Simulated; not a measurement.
# Ta2AlN3: one candidate of a structure search, part 2 of 3

Aim: relax a trial structure of Ta2AlN3 and see where it ends.

DFT PBE, scalar-relativistic, plane waves, PAW.

**4. Rough relaxation on the coarse mesh**

File input.yaml:

```yaml
crystal:
  lattice:
    - [3.15210174, 0.0, 0.0]
    - [-1.57605087, 2.72980019, 0.0]
    - [0.0, 0.0, 9.29622986]
  atoms:
    - { symbol: Ta, position: [0.0, 0.0, 0.16666667] }
    - { symbol: Ta, position: [0.0, 0.0, 0.83333333] }
    - { symbol: Al, position: [0.0, 0.0, 0.5] }
    - { symbol: "N", position: [0.66666667, 0.33333333, 0.0] }
    - { symbol: "N", position: [0.66666667, 0.33333333, 0.33333333] }
    - { symbol: "N", position: [0.66666667, 0.33333333, 0.66666667] }
basis:
  ecutwfc: 420
kpoints:
  mp_grid: { grid: [6, 6, 2] }
hamiltonian:
  xc: pbe
scf:
  occupations: { method: gaussian, width: 0.1 }
  lower_state_search: "off"
output:
  forces: true
  stress: true
  eigenvalues: true
relax:
  adjacent_minimum: "off"
  f_tol: 0.04
  max_steps: 70
  cell: { stress_tol: 0.4 }
```

The run is started by

```bash
dft run input.yaml --threads 1 --pin off --max-ram 2560MiB --backend cpu --events-out ev --progress --plain --runs-dir out
```

Standard output:

```text
Warning: RAYON_NUM_THREADS=1 ignored (pool sized by the plan → 1); use --threads N
Engine: dft, x86_64-unknown-linux-gnu
Pseudopotentials: kind: paw
Pseudopotential: Ta, paw, valence charge 13, recommended cutoff 420 eV (normal), Ta.paw
Pseudopotential: Al, paw, valence charge 3, recommended cutoff 420 eV (normal), Al.paw
Pseudopotential: N, paw, valence charge 5, recommended cutoff 420 eV (normal), N.paw
Functional definition: PBE
  parameter kappa = 0.804
  parameter beta = 0.06672455060314922
  exchange = pbe_x(kappa = kappa, mu = beta*pi^2/3)
  correlation = pbe_c(beta = beta)
Crystal: 6 atoms, lattice volume = 79.990 Å³
Basis set: ecut = 420 eV, 1543 PW (Γ), exchange–correlation on 48×48×128 points (8 copies of the dense FFT grid, shifted against one another)
Bands: 28, of which v1, the nominal top of the filled ones, is band 22 counted from 1 (21 counted from 0)
Symmetry: 12 space group operations
Space group: P-6m2 (ITA 187), of the structure as read, at distance tolerance 4.3e-5 Å
k-points: 14 of 72 (time reversal used)
Non-local potential: Ta, projectors of the file, l = 0: 3, l = 1: 2, l = 2: 2, l = 3: 1
Non-local potential: Al, projectors of the file, l = 0: 2, l = 1: 2, l = 2: 1
Non-local potential: N, projectors of the file, l = 0: 2, l = 1: 2, l = 2: 1
PAW form: soft (Blöchl's): semilocal exchange-correlation on the pseudo side does not see the compensation charge
PAW one-centre angular grid: Ta, 590 points (default); XC on 64 Gauss nodes
PAW one-centre angular grid: Al, 110 points (default); XC on 64 Gauss nodes
PAW one-centre angular grid: N, 110 points (default); XC on 64 Gauss nodes
Initial density: superposition of atomic densities (neutral atoms: chi_scale 0, normalization atom), corrected by the library's trained network
Initial wavefunctions: pseudopotential atomic-orbital guess
Functional: x = pbe(κ = 0.804, μ = 0.2195149727645171), c = pbe(β = 0.06672455060314922)
SCF iter   1: F=—  HF=-21556.532149 eV  |F-HF|=—  |Δ(HF+E_count)|=         —  Δρ=7.49e-3  dr2=1.77e-1  ethr=1.77e-3  ⟨swp⟩=4.9  Hψ=1695  notcnv=0
preconditioner: auto → Resta (q_TF=auto, 2.470 Å⁻¹)  ε∞=7.9  [insulator: Δε(μ)=0.302 eV  Ē_g=8.345 eV  σ=0.100 eV  W_gap=0.68  n_scr=24 (ndim 8)  ℏωp=22.0 eV  f_vac=0.000  D(μ)=0.94/eV (n_scr^D=4)  ε∞_Penn≈7.9]
SCF iter   2: F=—  HF=-21556.513351 eV  |F-HF|=—  |Δ(HF+E_count)|=   1.88e-2  Δρ=3.95e-3  dr2=3.67e-2  ethr=4.02e-4  ⟨swp⟩=1.0  Hψ=504  notcnv=0  defer=1
SCF iter   3: F=—  HF=-21556.509060 eV  |F-HF|=—  |Δ(HF+E_count)|=   4.29e-3  Δρ=7.07e-4  dr2=5.52e-4  ethr=8.33e-5  ⟨swp⟩=2.0  Hψ=475  notcnv=0  defer=1
SCF iter   4: F=—  HF=-21556.509022 eV  |F-HF|=—  |Δ(HF+E_count)|=   3.83e-5  Δρ=2.65e-4  dr2=7.07e-5  ethr=1.25e-6  ⟨swp⟩=2.0  Hψ=511  notcnv=0  defer=1
SCF iter   5: F=—  HF=-21556.509031 eV  |F-HF|=—  |Δ(HF+E_count)|=   8.83e-6  Δρ=5.97e-5  dr2=2.93e-6  ethr=1.61e-7  ⟨swp⟩=2.0  Hψ=555  notcnv=0  defer=2
SCF iter   6: F=—  HF=-21556.509031 eV  |F-HF|=—  |Δ(HF+E_count)|=   4.34e-7  Δρ=1.48e-5  dr2=3.28e-7  ethr=6.67e-9  ⟨swp⟩=2.1  Hψ=518  notcnv=0  defer=2
SCF iter   7: F=-21556.509031 eV  HF=-21556.509031 eV  |F-HF|=1.01e-9  |Δ(HF+E_count)|=   4.95e-8  Δρ=3.66e-6  dr2=1.17e-8  ethr=2.27e-10  ⟨swp⟩=8.6  Hψ=1550  notcnv=0
SCF 1 converged in 7 iterations: F = -21556.509031 eV  dr2 = 1.17e-8
relax step   1: F+E_penalty+E_count = -21556.50903130 eV  Δ(F+E_penalty+E_count) = +0.000e0 eV  max|allowed force component| = 5.501e-1 eV/Å  Δτ_max = 0.0000 Å  P = -41.684 GPa  Ω = 79.990 Å³  (7 SCF iters, dr2 threshold 1.00e-7 eV, accepted)
Crystal: 6 atoms, lattice volume = 71.251 Å³
Basis set: ecut = 420 eV, 1385 PW (Γ), exchange–correlation on 48×48×128 points (8 copies of the dense FFT grid, shifted against one another)
Initial density: handed on by an earlier stage of this run
Initial wavefunctions: those handed on with the density
iter 1 solved again at ethr=1.00e-3 eV; its pass at ethr=3.10e-3 eV (dr2=4.41e-1 eV) is discarded
SCF iter   1: F=—  HF=-21558.632721 eV  |F-HF|=—  |Δ(HF+E_count)|=         —  Δρ=1.32e-2  dr2=4.38e-1  ethr=1.00e-3  ⟨swp⟩=1.0  Hψ=2262  notcnv=0
preconditioner: auto → Kerker (q_TF=auto, 2.518 Å⁻¹)  [metal: Δε(μ)=0.046 eV  Ē_g=9.258 eV  σ=0.100 eV  W_gap=0.25  n_scr=24 (ndim 8)  ℏωp=23.3 eV  f_vac=0.000  D(μ)=1.21/eV (n_scr^D=4)]
SCF iter   2: F=—  HF=-21558.586067 eV  |F-HF|=—  |Δ(HF+E_count)|=   4.67e-2  Δρ=6.22e-3  dr2=2.02e-1  ethr=9.96e-4  ⟨swp⟩=2.0  Hψ=437  notcnv=0
SCF iter   3: F=—  HF=-21558.562230 eV  |F-HF|=—  |Δ(HF+E_count)|=   2.38e-2  Δρ=3.68e-3  dr2=3.63e-2  ethr=4.60e-4  ⟨swp⟩=2.0  Hψ=461  notcnv=0
SCF iter   4: F=—  HF=-21558.556981 eV  |F-HF|=—  |Δ(HF+E_count)|=   5.25e-3  Δρ=1.27e-3  dr2=3.14e-3  ethr=8.24e-5  ⟨swp⟩=1.9  Hψ=521  notcnv=0
SCF iter   5: F=—  HF=-21558.556539 eV  |F-HF|=—  |Δ(HF+E_count)|=   4.42e-4  Δρ=4.41e-4  dr2=4.35e-4  ethr=7.15e-6  ⟨swp⟩=2.1  Hψ=599  notcnv=0  defer=1
SCF iter   6: F=—  HF=-21558.556500 eV  |F-HF|=—  |Δ(HF+E_count)|=   3.88e-5  Δρ=2.19e-4  dr2=4.08e-5  ethr=9.89e-7  ⟨swp⟩=2.0  Hψ=516  notcnv=0  defer=1
SCF iter   7: F=—  HF=-21558.556492 eV  |F-HF|=—  |Δ(HF+E_count)|=   8.02e-6  Δρ=6.74e-5  dr2=5.59e-6  ethr=9.26e-8  ⟨swp⟩=2.0  Hψ=584  notcnv=0  defer=1
SCF iter   8: F=-21558.556492 eV  HF=-21558.556492 eV  |F-HF|=6.41e-8  |Δ(HF+E_count)|=   6.99e-7  Δρ=1.52e-5  dr2=1.78e-7  ethr=1.36e-9  ⟨swp⟩=6.7  Hψ=1897  notcnv=0
SCF 2 converged in 8 iterations: F = -21558.556492 eV  dr2 = 1.78e-7
relax step   2: F+E_penalty+E_count = -21558.55649164 eV  Δ(F+E_penalty+E_count) = -2.047e0 eV  max|allowed force component| = 6.262e-1 eV/Å  Δτ_max = 0.0161 Å  P = -27.376 GPa  Ω = 71.251 Å³  energy of the carried Pulay correction = +2.169e-2 eV  (8 SCF iters, dr2 threshold 6.00e-7 eV, accepted)
Crystal: 6 atoms, lattice volume = 63.103 Å³
Basis set: ecut = 420 eV, 1193 PW (Γ), exchange–correlation on 48×48×128 points (8 copies of the dense FFT grid, shifted against one another)
iter 1 solved again at ethr=9.18e-4 eV; its pass at ethr=3.10e-3 eV (dr2=4.04e-1 eV) is discarded
SCF iter   1: F=—  HF=-21559.649665 eV  |F-HF|=—  |Δ(HF+E_count)|=         —  Δρ=1.77e-2  dr2=4.00e-1  ethr=9.18e-4  ⟨swp⟩=1.1  Hψ=2274  notcnv=0
preconditioner: auto → none  [insulator: Δε(μ)=0.422 eV  Ē_g=10.238 eV  σ=0.100 eV  W_gap=0.67  n_scr=12 (ndim 8)  ℏωp=24.7 eV  f_vac=0.000  D(μ)=0.88/eV (n_scr^D=4)  ε∞_Penn≈6.8]
SCF iter   2: F=—  HF=-21559.566592 eV  |F-HF|=—  |Δ(HF+E_count)|=   8.31e-2  Δρ=6.20e-3  dr2=4.46e-2  ethr=9.08e-4  ⟨swp⟩=3.1  Hψ=701  notcnv=0  defer=1
SCF iter   3: F=—  HF=-21559.559214 eV  |F-HF|=—  |Δ(HF+E_count)|=   7.38e-3  Δρ=2.99e-3  dr2=3.73e-3  ethr=1.01e-4  ⟨swp⟩=2.1  Hψ=570  notcnv=0  defer=1
SCF iter   4: F=—  HF=-21559.559158 eV  |F-HF|=—  |Δ(HF+E_count)|=   5.67e-5  Δρ=9.98e-4  dr2=5.28e-4  ethr=8.48e-6  ⟨swp⟩=2.4  Hψ=524  notcnv=0  defer=1
SCF iter   5: F=—  HF=-21559.559112 eV  |F-HF|=—  |Δ(HF+E_count)|=   4.60e-5  Δρ=1.40e-4  dr2=7.73e-6  ethr=1.20e-6  ⟨swp⟩=2.1  Hψ=545  notcnv=0  defer=1
SCF iter   6: F=-21559.559114 eV  HF=-21559.559114 eV  |F-HF|=1.08e-7  |Δ(HF+E_count)|=   2.49e-6  Δρ=3.40e-5  dr2=2.59e-7  ethr=1.36e-9  ⟨swp⟩=9.9  Hψ=2010  notcnv=0
SCF 3 converged in 6 iterations: F = -21559.559114 eV  dr2 = 2.59e-7
relax step   3: F+E_penalty+E_count = -21559.55911415 eV  Δ(F+E_penalty+E_count) = -1.003e0 eV  max|allowed force component| = 8.385e-1 eV/Å  Δτ_max = 0.0756 Å  P = -2.539 GPa  Ω = 63.103 Å³  energy of the carried Pulay correction = +4.431e-2 eV  (6 SCF iters, dr2 threshold 6.00e-7 eV, accepted)
[... 12 lines left out ...]
relax step   4: F+E_penalty+E_count = -21559.59509400 eV  Δ(F+E_penalty+E_count) = -3.598e-2 eV  max|allowed force component| = 3.050e-1 eV/Å  Δτ_max = 0.0698 Å  P = +2.496 GPa  Ω = 61.636 Å³  energy of the carried Pulay correction = +4.866e-2 eV  (6 SCF iters, dr2 threshold 6.00e-7 eV, accepted)
[... 12 lines left out ...]
relax step   5: F+E_penalty+E_count = -21559.60484651 eV  Δ(F+E_penalty+E_count) = -9.753e-3 eV  max|allowed force component| = 6.193e-2 eV/Å  Δτ_max = 0.0190 Å  P = -0.115 GPa  Ω = 62.291 Å³  energy of the carried Pulay correction = +4.670e-2 eV  (6 SCF iters, dr2 threshold 6.00e-7 eV, accepted)
[... 12 lines left out ...]
relax step   6: F+E_penalty+E_count = -21559.60519550 eV  Δ(F+E_penalty+E_count) = -3.490e-4 eV  max|allowed force component| = 2.206e-2 eV/Å  Δτ_max = 0.0029 Å  P = +0.007 GPa  Ω = 62.262 Å³  energy of the carried Pulay correction = +4.679e-2 eV  (6 SCF iters, dr2 threshold 6.00e-7 eV, accepted)
[... 13 lines left out ...]
relax step   7: F+E_penalty+E_count = -21559.60530450 eV  Δ(F+E_penalty+E_count) = -1.090e-4 eV  max|allowed force component| = 1.496e-3 eV/Å  Δτ_max = 0.0008 Å  P = +0.005 GPa  Ω = 62.265 Å³  energy of the carried Pulay correction = +4.678e-2 eV  (6 SCF iters, dr2 threshold 5.72e-7 eV, accepted)
[... 11 lines left out ...]
relax step   8: F+E_penalty+E_count = -21559.59120133 eV  Δ(F+E_penalty+E_count) = +1.410e-2 eV  max|allowed force component| = 1.756e-3 eV/Å  Δτ_max = 0.0000 Å  P = -0.460 GPa  Ω = 62.265 Å³  stress off target by 4.71e-1 GPa  SCF on the basis re-selected at this cell (its energy is not comparable with the rows above)  (6 SCF iters)
[... 14 lines left out ...]
relax step   9: F+E_penalty+E_count = -21559.59162866 eV  Δ(F+E_penalty+E_count) = -4.273e-4 eV  max|allowed force component| = 1.809e-3 eV/Å  Δτ_max = 0.0005 Å  P = +0.001 GPa  Ω = 62.167 Å³  energy of the carried Pulay correction = +2.857e-4 eV  (6 SCF iters, dr2 threshold 5.54e-7 eV, accepted)
iter 1 solved again at ethr=2.17e-8 eV; its pass at ethr=3.10e-3 eV (dr2=9.56e-6 eV) is discarded
SCF iter   1: F=—  HF=-21559.591308 eV  |F-HF|=—  |Δ(HF+E_count)|=         —  Δρ=1.12e-5  dr2=1.08e-8  ethr=2.17e-8  ⟨swp⟩=3.7  Hψ=2884  notcnv=0
preconditioner: auto → none  [insulator: Δε(μ)=0.338 eV  Ē_g=10.305 eV  σ=0.100 eV  W_gap=0.67  n_scr=12 (ndim 8)  ℏωp=24.9 eV  f_vac=0.000  D(μ)=0.88/eV (n_scr^D=4)  ε∞_Penn≈6.8]
SCF iter   2: F=—  HF=-21559.591314 eV  |F-HF|=—  |Δ(HF+E_count)|=   6.62e-6  Δρ=5.58e-6  dr2=2.45e-9  ethr=2.44e-11  ⟨swp⟩=2.9  Hψ=737  notcnv=0
iter 3 did not close the SCF: its close was put off for the readings that it lacked (scf_convergence_deferred on its scf_iter line)
SCF iter   3: F=-21559.591314 eV  HF=-21559.591314 eV  |F-HF|=3.20e-10  |Δ(HF+E_count)|=   8.37e-9  Δρ=1.20e-6  dr2=7.71e-10  ethr=5.58e-12  ⟨swp⟩=2.0  Hψ=586  notcnv=0
iter 4 did not close the SCF: its close was put off for the readings that it lacked (scf_convergence_deferred on its scf_iter line)
SCF iter   4: F=-21559.591314 eV  HF=-21559.591314 eV  |F-HF|=3.64e-12  |Δ(HF+E_count)|=  2.36e-10  Δρ=2.66e-7  dr2=3.40e-11  ethr=1.75e-12  ⟨swp⟩=2.0  Hψ=500  notcnv=0
iter 5 did not close the SCF: its close was put off for the readings that it lacked (scf_convergence_deferred on its scf_iter line)
SCF iter   5: F=-21559.591314 eV  HF=-21559.591314 eV  |F-HF|=1.09e-11  |Δ(HF+E_count)|=  2.91e-11  Δρ=8.81e-8  dr2=3.01e-12  ethr=1.00e-12  ⟨swp⟩=1.0  Hψ=392  notcnv=0
iter 6 did not close the SCF: its close was put off for the readings that it lacked (scf_convergence_deferred on its scf_iter line)
SCF iter   6: F=-21559.591314 eV  HF=-21559.591314 eV  |F-HF|=7.28e-12  |Δ(HF+E_count)|=    0.00e0  Δρ=3.01e-8  dr2=2.28e-13  ethr=1.00e-12  ⟨swp⟩=1.0  Hψ=392  notcnv=0
SCF iter   7: F=-21559.591314 eV  HF=-21559.591314 eV  |F-HF|=7.28e-12  |Δ(HF+E_count)|=  1.46e-11  Δρ=6.26e-9  dr2=1.18e-14  ethr=1.00e-12  ⟨swp⟩=1.0  Hψ=840  notcnv=0
SCF 10 converged in 7 iterations: F = -21559.591314 eV  dr2 = 1.18e-14
relax step  10: F+E_penalty+E_count = -21559.59131423 eV  Δ(F+E_penalty+E_count) = +3.144e-4 eV  max|allowed force component| = 1.797e-3 eV/Å  Δτ_max = 0.0000 Å  P = -0.005 GPa  Ω = 62.167 Å³  stress off target by 1.11e-2 GPa  SCF on the basis re-selected at this cell (its energy is not comparable with the rows above)  (7 SCF iters)
basis re-selected at this cell: Δ(F+E_penalty+E_count) = +3.144e-4 eV, ΔP = -0.006 GPa vs the last step (what re-selecting the basis moved, of the pressure what is left beyond the Pulay correction that the steps carried, after the strain that the cell walked since its last selection, with what the two solves' SCF thresholds leave and, on support functions, any second-order correction that the steps lacked; it is no measure of the basis error at this ecutwfc). This SCF's stress stands 1.11e-2 GPa from its target on what of the cell is left free (relax.cell.stress_tol is 4.00e-1 GPa) and its largest allowed force component is 1.80e-3 eV/Å (relax.f_tol is 4.00e-2 eV/Å): within both
SCF converged after 7 iterations
Free energy (F): -21559.591314 eV
Harris-Foulkes:  -21559.591314 eV  (|F-HF|=7.28e-12)
Internal energy: -21559.586904 eV  (E = F + TS)
E sigma→0 (E₀):  -21559.589109 eV
Entropy (-TS):   -0.004410 eV (-0.735 meV/atom)
Fermi energy:    17.852756 eV
--- Per-component energies (eV) ---
  E_band       = -122.502032
  E_kinetic    = 1156.807057
  E_local      = -2164.658173  (includes V_loc(G=0)·N_el)
  E_nonlocal   = 173.773148
  E_hartree    = 835.997938
  E_xc         = -661.638068
  E_vxc        = -672.738843  (∫ρ·V_xc dr)
  E_paw        = -17642.668111  (= ΣΔE_a)
  E_vpaw       = -287.681610  (= ΣTr[D̂ρ^β])
  E_aug_tail   = 0.000512  (compensation charges beyond the density's cutoff)
  E_ewald      = -3257.201207
  E_smearing   = -0.004410  (= −TS)
  E_closure    = 0.000000  (closes the sum)
  Σ components = -21559.591314   (vs F -21559.591314, Δ=0.00e0)
--- Forces (eV/Å), atoms counted from 1 ---
  atom   1  Ta    -0.00000000     0.00000000     0.00179694
  atom   2  Ta     0.00000000     0.00000000    -0.00179694
  atom   3  Al     0.00000000     0.00000000     0.00000000
  atom   4  N      0.00000000     0.00000000     0.00000000
  atom   5  N      0.00000000     0.00000000    -0.00061623
  atom   6  N      0.00000000     0.00000000     0.00061623
  max |Σ_I F_I| component: 1.12e-15 eV/Å
--- Stress (GPa, compression-positive) ---
       -0.001608       0.000000      -0.000000
        0.000000      -0.001608      -0.000000
       -0.000000      -0.000000      -0.011072
  P = ⅓ Tr σ = -0.0048 GPa (-0.048 kbar)
--- Band table (eV; the first three rows and the last of 14) ---
  k-point 0: bands = ["-50.8503", "-50.8259", "-17.9294", "-17.4771", "-16.9024", "-16.9024", "-16.8635", "-16.8635", "-0.5110", "1.2822", "1.3836", "9.1995", "9.3860", "13.3246", "13.3246", "14.2178", "14.2178", "14.4370", "14.4370", "14.5958", "14.8124", "18.3885", "18.3885", "18.7800", "19.3278", "19.6823", "19.6823", "21.5006"]
  k-point 1: bands = ["-50.8503", "-50.8259", "-17.9280", "-17.4787", "-16.9025", "-16.9025", "-16.8635", "-16.8635", "-0.1521", "0.2308", "2.1974", "7.9526", "11.6946", "12.2367", "13.3621", "13.3621", "14.0523", "14.0523", "14.5770", "14.5770", "16.5460", "17.9799", "18.2255", "18.2255", "20.0328", "20.0467", "20.0467", "20.4473"]
  k-point 2: bands = ["-50.8307", "-50.8066", "-17.8701", "-17.4329", "-17.1774", "-17.1246", "-16.9623", "-16.9210", "-0.0290", "1.5193", "1.6038", "9.3832", "10.0274", "12.0077", "12.9709", "13.1998", "13.3945", "13.8343", "14.3555", "14.5867", "14.9925", "16.9196", "18.4001", "18.9002", "19.9732", "20.1584", "20.8351", "21.2274"]
  k-point 13: bands = ["-50.7615", "-50.7385", "-17.6754", "-17.6548", "-17.5968", "-17.5827", "-17.5209", "-17.2731", "1.9423", "2.0892", "2.9313", "9.9118", "10.0495", "10.1001", "10.3902", "10.8300", "11.8419", "12.0341", "12.9976", "13.6704", "17.1077", "17.5459", "18.1429", "19.8419", "21.2954", "21.3171", "22.5371", "22.5682"]
--- Relaxed structure (8 steps of the walk, 8 accepted, 2 SCFs on fresh bases) ---
  F+E_penalty+E_count = -21559.59131423 eV   max|allowed force component| = 1.797e-3 eV/Å   (the final SCF, on the basis selected at the relaxed cell)
  cell:  # Å, volume = 62.1665 Å³
    - [2.9285837860743937, 0.0, 0.0]
    - [-1.4642918930371969, 2.536227955851637, 0.0]
    - [0.0, 0.0, 8.369713737731097]
  atoms:
    - { symbol: Ta, position: [-9.251858607474694e-18, -1.8503717008154228e-17, 0.17282377897953666] }
    - { symbol: Ta, position: [-9.251858607474694e-18, -1.8503717008154228e-17, 0.8271762210204633] }
    - { symbol: Al, position: [-9.25185860747469e-18, -1.8503717008154228e-17, 0.5] }
    - { symbol: N, position: [0.6666666666666666, 0.3333333333333333, -2.4880673880365327e-19] }
    - { symbol: N, position: [0.6666666666666666, 0.3333333333333333, 0.34622883311958147] }
    - { symbol: N, position: [0.6666666666666666, 0.3333333333333333, 0.6537711668804186] }
```

It took 15 s on 1 thread of Intel Xeon 6975P-C (Granite Rapids), shared host; peak memory 0.37 GiB.

Relaxation path:

| step | E - E(step 1) (eV/cell) | largest force component (eV/Å) | pressure (GPa) | volume (Å³) |
| --- | --- | --- | --- | --- |
| 1 | 0.0000 | 0.5502 | -41.68 | 79.99 |
| 2 | -2.0475 | 0.6262 | -27.38 | 71.25 |
| 3 | -3.0501 | 0.8385 | -2.54 | 63.10 |
| 4 | -3.0861 | 0.3050 | 2.50 | 61.64 |
| 5 | -3.0958 | 0.0619 | -0.11 | 62.29 |
| 6 | -3.0962 | 0.0221 | 0.01 | 62.26 |
| 7 | -3.0963 | 0.0015 | 0.01 | 62.26 |
| 8 | -3.0822 | 0.0018 | -0.46 | 62.26 |
| 9 | -3.0826 | 0.0018 | 0.00 | 62.17 |
| 10 | -3.0823 | 0.0018 | 0.00 | 62.17 |

Step 1 is the start. Steps 8, 10 each repeat the geometry before them on a plane-wave basis chosen anew, so the energy can jump there without any move.

|  | before | after | change |
| --- | --- | --- | --- |
| a (Å) | 3.152 | 2.929 | -7.1 % |
| b (Å) | 3.152 | 2.929 | -7.1 % |
| c (Å) | 9.296 | 8.370 | -10.0 % |
| volume (Å³/atom) | 13.33 | 10.36 | -22.3 % |
| shortest distance (Å) | 2.390 | 2.125 | -11.1 % |
| space group (0.01 Å) | P-6m2 | P-6m2 | same |

Forces and stress were held to the start's 12 operations: a distortion of lower symmetry was not tested.

**5. Spin check on a coarse mesh**

File input.yaml:

```yaml
crystal:
  lattice:
    - [2.9285837861, 0.0, 0.0]
    - [-1.464291893, 2.5362279559, 0.0]
    - [0.0, 0.0, 8.3697137377]
  atoms:
    - { symbol: Ta, position: [0.0, 0.0, 0.172823779], spin: 1.0 }
    - { symbol: Ta, position: [0.0, 0.0, 0.827176221], spin: 1.0 }
    - { symbol: Al, position: [0.0, 0.0, 0.5] }
    - { symbol: "N", position: [0.6666666667, 0.3333333333, 0.0] }
    - { symbol: "N", position: [0.6666666667, 0.3333333333, 0.3462288331] }
    - { symbol: "N", position: [0.6666666667, 0.3333333333, 0.6537711669] }
basis:
  ecutwfc: 420
kpoints:
  mp_grid: { grid: [6, 6, 2] }
hamiltonian:
  xc: pbe
scf:
  occupations: { method: gaussian, width: 0.1 }
  lower_state_search: "off"
output:
  forces: true
  stress: true
  eigenvalues: true
  populations: true
magnetization:
  spin_polarized: true
```

The run is started by

```bash
dft run input.yaml --threads 1 --pin off --max-ram 2560MiB --backend cpu --events-out ev --progress --plain --runs-dir out
```

Standard output, shortened:

```text
[...]
SCF converged after 18 iterations
Magnetization: 0.0000 μB (22.0000 up, 22.0000 down)
Absolute magnetization: 0.0000 μB (∫|ρ↑−ρ↓|, with the PAW one-centre terms)
Spin contamination: 0.0000 ħ² per cell (⟨S²⟩ above its minimum at these occupations)
[...]
        0.000000       0.000000      -0.011072
  P = ⅓ Tr σ = -0.0048 GPa (-0.048 kbar)
--- Band table (eV; the first three rows and the last of 28) ---
[...]
--- Löwdin populations: 6 sites ---
  site symbol       q [e]    m [muB]
     0     Ta     12.1985     0.0000
     1     Ta     12.1985     0.0000
     2     Al      2.0847     0.0000
     3      N      5.6690     0.0000
     4      N      5.7963    -0.0000
     5      N      5.7963    -0.0000
  spilling = 0.005838 (of n_electrons = 44.000000)
```

It took 5 s on 1 thread of Intel Xeon 6975P-C (Granite Rapids), shared host; peak memory 0.36 GiB.

Site by site:

```csv
atom,Löwdin electrons
Ta1,12.20
Ta2,12.20
Al3,2.08
N4,5.67
N5,5.80
N6,5.80
```

The Löwdin counts miss 0.26 of the 44 electrons, which the atomic orbitals do not span, so they are no charges.

The same cell is solved with trial moments on Ta. The largest site moment that stays is 0.00 μB and the cell's total 0.00 μB. The workflow keeps spin only above 0.25 μB on a site, so the next run goes without spin.

[end of part 2 of 3]
